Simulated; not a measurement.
**The first electron to leave Cf⁶⁺**

Cf⁶⁺ stands in [Rn] 5f(5/2: 6, 7/2: 0). From which sub-shell is an electron easiest to take? Each removal is a run of its own. The parent's configuration is the lowest that an earlier search found at this level.

The numbers are computed with a radial shooting solver on a logarithmic mesh, Libxc functionals (Dirac Kohn-Sham, relativistic LDA (MacDonald-Vosko exchange, VWN5 correlation), spin-unpolarised, spherical densities, finite nucleus), except any that are marked as measured or tabulated.

5 further runs of the same task are left out: 1 that didn't finish, 4 set aside as unsound or not needed.

### 1 What is computed

| Property | Result |
| --- | --- |
| element | californium (Z = 98) |
| charge | +6 |
| electrons | 92 |
| configuration | [Rn] 5f(5/2: 6, 7/2: 0) |
| nuclear rms radius | 5.8435 fm |

In the logs a row gives level, spin channel, occupation and eigenvalue; Etot, Ekin, Encl (electron-nucleus), Eh (Hartree) and Exc are energies, all in hartree; err is the last residual, it the number of iterations.

A shell typed twice in an input gives the lower j, then the higher j.

### 2 The parent, Cf⁶⁺

The parent was computed earlier with the same settings: E = -32965.900742 hartree. Its outer levels (eV):

```csv
level,occupation,energy (eV)
5p3/2,4,-326.34
5d3/2,4,-218.40
5d5/2,6,-205.56
6s1/2,2,-132.49
6p1/2,2,-108.74
6p3/2,4,-91.888
5f5/2,6,-85.542
5f7/2,0,-83.465
```

### 3 Remove 5f5/2: [Rn] 5f(5/2: 5, 7/2: 0)

Input:

```text
Z 98
configuration [Rn] 5f5 5f0
relativity Dirac
functional lda_x_rel,vwn5
spin unpolarised
j_filling energy
nucleus finite rms 5.8435 fm
c 137.035999084
```

What it wrote:

```text
1s1/2   1   2.0000       -4928.44648005
2s1/2   1   2.0000        -947.28430560
2p1/2   1   2.0000        -917.02825340
2p3/2   1   4.0000        -726.79897816
3s1/2   1   2.0000        -247.10100120
3p1/2   1   2.0000        -233.00343519
3p3/2   1   4.0000        -188.38355976
3d3/2   1   4.0000        -166.09713830
3d5/2   1   6.0000        -157.32936805
4s1/2   1   2.0000         -68.14012670
4p1/2   1   2.0000         -61.59968589
4p3/2   1   4.0000         -49.57138439
4d3/2   1   4.0000         -39.17980451
4d5/2   1   6.0000         -37.00594353
4f5/2   1   6.0000         -23.25037644
4f7/2   1   8.0000         -22.65114491
5s1/2   1   2.0000         -18.58222821
5p1/2   1   2.0000         -15.89414553
5p3/2   1   4.0000         -12.78054055
5d3/2   1   4.0000          -8.80155518
5d5/2   1   6.0000          -8.32436167
5f5/2   1   5.0000          -3.86263539
5f7/2   1   0.0000          -3.78196311
6s1/2   1   2.0000          -5.52698041
6p1/2   1   2.0000          -4.62994818
6p3/2   1   4.0000          -3.96804924
Etot -32962.400569342215
Ekin 41622.2776141489
Encl -85990.32812422271
Eh 11837.586304457534
Exc -431.93636372594176
err 1.3728746518758576e-08
it 14
```

E − E(parent) = 95.245 eV.

### 4 Remove 6p3/2: [Hg] 5f(5/2: 6, 7/2: 0) 6p(1/2: 2, 3/2: 3)

Input: that of step 3 with these lines changed.

```diff
@@ -1,3 +1,3 @@
 Z 98
-configuration [Rn] 5f5 5f0
+configuration [Hg] 5f6 5f0 6p2 6p3
 relativity Dirac
```

What it wrote:

```text
1s1/2   1   2.0000       -4928.28493437
2s1/2   1   2.0000        -947.09580365
2p1/2   1   2.0000        -916.84662178
2p3/2   1   4.0000        -726.61040102
3s1/2   1   2.0000        -246.88724342
3p1/2   1   2.0000        -232.79133822
3p3/2   1   4.0000        -188.16967049
3d3/2   1   4.0000        -165.88453650
3d5/2   1   6.0000        -157.11584594
4s1/2   1   2.0000         -67.93400872
4p1/2   1   2.0000         -61.39359591
4p3/2   1   4.0000         -49.36718430
4d3/2   1   4.0000         -38.97510359
4d5/2   1   6.0000         -36.80168205
4f5/2   1   6.0000         -23.04270388
4f7/2   1   8.0000         -22.44379186
5s1/2   1   2.0000         -18.39106270
5p1/2   1   2.0000         -15.70529316
5p3/2   1   4.0000         -12.60166654
5d3/2   1   4.0000          -8.63270754
5d5/2   1   6.0000          -8.15965440
5f5/2   1   6.0000          -3.73193732
5f7/2   1   0.0000          -3.65398751
6s1/2   1   2.0000          -5.43801888
6p1/2   1   2.0000          -4.55230150
6p3/2   1   3.0000          -3.90749938
Etot -32962.25974384421
Ekin 41621.36522017604
Encl -86005.70502885309
Eh 11854.350742417268
Exc -432.27067758443116
err 1.8965284881206815e-08
it 14
```

E − E(parent) = 99.077 eV.

### 5 Remove 6p1/2: [Hg] 5f(5/2: 6, 7/2: 0) 6p(1/2: 1, 3/2: 4)

Input: that of step 4 with these lines changed.

```diff
@@ -1,3 +1,3 @@
 Z 98
-configuration [Hg] 5f6 5f0 6p2 6p3
+configuration [Hg] 5f6 5f0 6p1 6p4
 relativity Dirac
```

What it wrote:

```text
1s1/2   1   2.0000       -4928.35595890
2s1/2   1   2.0000        -947.15428873
2p1/2   1   2.0000        -916.90619842
2p3/2   1   4.0000        -726.66823666
3s1/2   1   2.0000        -246.94233381
3p1/2   1   2.0000        -232.84672769
3p3/2   1   4.0000        -188.22454771
3d3/2   1   4.0000        -165.93950241
3d5/2   1   6.0000        -157.17069744
4s1/2   1   2.0000         -67.98810374
4p1/2   1   2.0000         -61.44774793
4p3/2   1   4.0000         -49.42107981
4d3/2   1   4.0000         -39.02896177
4d5/2   1   6.0000         -36.85546759
4f5/2   1   6.0000         -23.09639156
4f7/2   1   8.0000         -22.49745258
5s1/2   1   2.0000         -18.44285790
5p1/2   1   2.0000         -15.75692215
5p3/2   1   4.0000         -12.65242125
5d3/2   1   4.0000          -8.68217683
5d5/2   1   6.0000          -8.20860110
5f5/2   1   6.0000          -3.77442940
5f7/2   1   0.0000          -3.69594110
6s1/2   1   2.0000          -5.47223566
6p1/2   1   1.0000          -4.58329797
6p3/2   1   4.0000          -3.93316498
Etot -32961.61227776534
Ekin 41618.774173024445
Encl -85997.8482687728
Eh 11849.642019724735
Exc -432.18020174173137
err 1.8495409249277392e-08
it 14
```

E − E(parent) = 116.70 eV.

### 6 Remove 6s1/2: [Xe] 4f14 5d10 5f(5/2: 6, 7/2: 0) 6s1 6p6

Input: that of step 5 with these lines changed.

```diff
@@ -1,3 +1,3 @@
 Z 98
-configuration [Hg] 5f6 5f0 6p1 6p4
+configuration [Xe] 4f14 5d10 5f6 5f0 6s1 6p6
 relativity Dirac
```

What it wrote:

```text
1s1/2   1   2.0000       -4928.38488684
2s1/2   1   2.0000        -947.18549478
2p1/2   1   2.0000        -916.93586792
2p3/2   1   4.0000        -726.69878810
3s1/2   1   2.0000        -246.97476581
3p1/2   1   2.0000        -232.87878530
3p3/2   1   4.0000        -188.25689149
3d3/2   1   4.0000        -165.97180136
3d5/2   1   6.0000        -157.20306816
4s1/2   1   2.0000         -68.02126459
4p1/2   1   2.0000         -61.48080467
4p3/2   1   4.0000         -49.45413859
4d3/2   1   4.0000         -39.06202138
4d5/2   1   6.0000         -36.88851528
4f5/2   1   6.0000         -23.12946295
4f7/2   1   8.0000         -22.53052090
5s1/2   1   2.0000         -18.47459025
5p1/2   1   2.0000         -15.78843295
5p3/2   1   4.0000         -12.68306479
5d3/2   1   4.0000          -8.71169791
5d5/2   1   6.0000          -8.23766948
5f5/2   1   6.0000          -3.79878111
5f7/2   1   0.0000          -3.71990973
6s1/2   1   1.0000          -5.49061917
6p1/2   1   2.0000          -4.59967496
6p3/2   1   4.0000          -3.94633163
Etot -32960.722335732
Ekin 41617.35595712525
Encl -85992.84102819388
Eh 11846.89077362893
Exc -432.1280382922936
err 1.947043963475779e-08
it 14
```

E − E(parent) = 140.91 eV.

### 7 All runs together

```
        case                         final configuration  Δ-SCF (eV)  −ε of the level emptied (eV)
remove 5f5/2                     [Rn] 5f(5/2: 5, 7/2: 0)      95.245                        85.542
remove 6p3/2  [Hg] 5f(5/2: 6, 7/2: 0) 6p(1/2: 2, 3/2: 3)      99.077                        91.888
remove 6p1/2  [Hg] 5f(5/2: 6, 7/2: 0) 6p(1/2: 1, 3/2: 4)      116.70                        108.74
remove 6s1/2   [Xe] 4f14 5d10 5f(5/2: 6, 7/2: 0) 6s1 6p6      140.91                        132.49
```

**Reading.** Removal from 5f5/2 costs least (95.245 eV), ahead of 6p3/2 (99.077 eV). 5f5/2 is also the highest occupied level of the parent. NIST lists 91 eV (theoretical), between the same two configurations. Spin polarisation and multiplet splitting are left out, so open shells lie too high by an amount that depends on their filling.

Timing: 5 timed runs behind this took 0.53 to 0.58 s of wall time each (median 0.56 s), on one thread (processor not recorded).
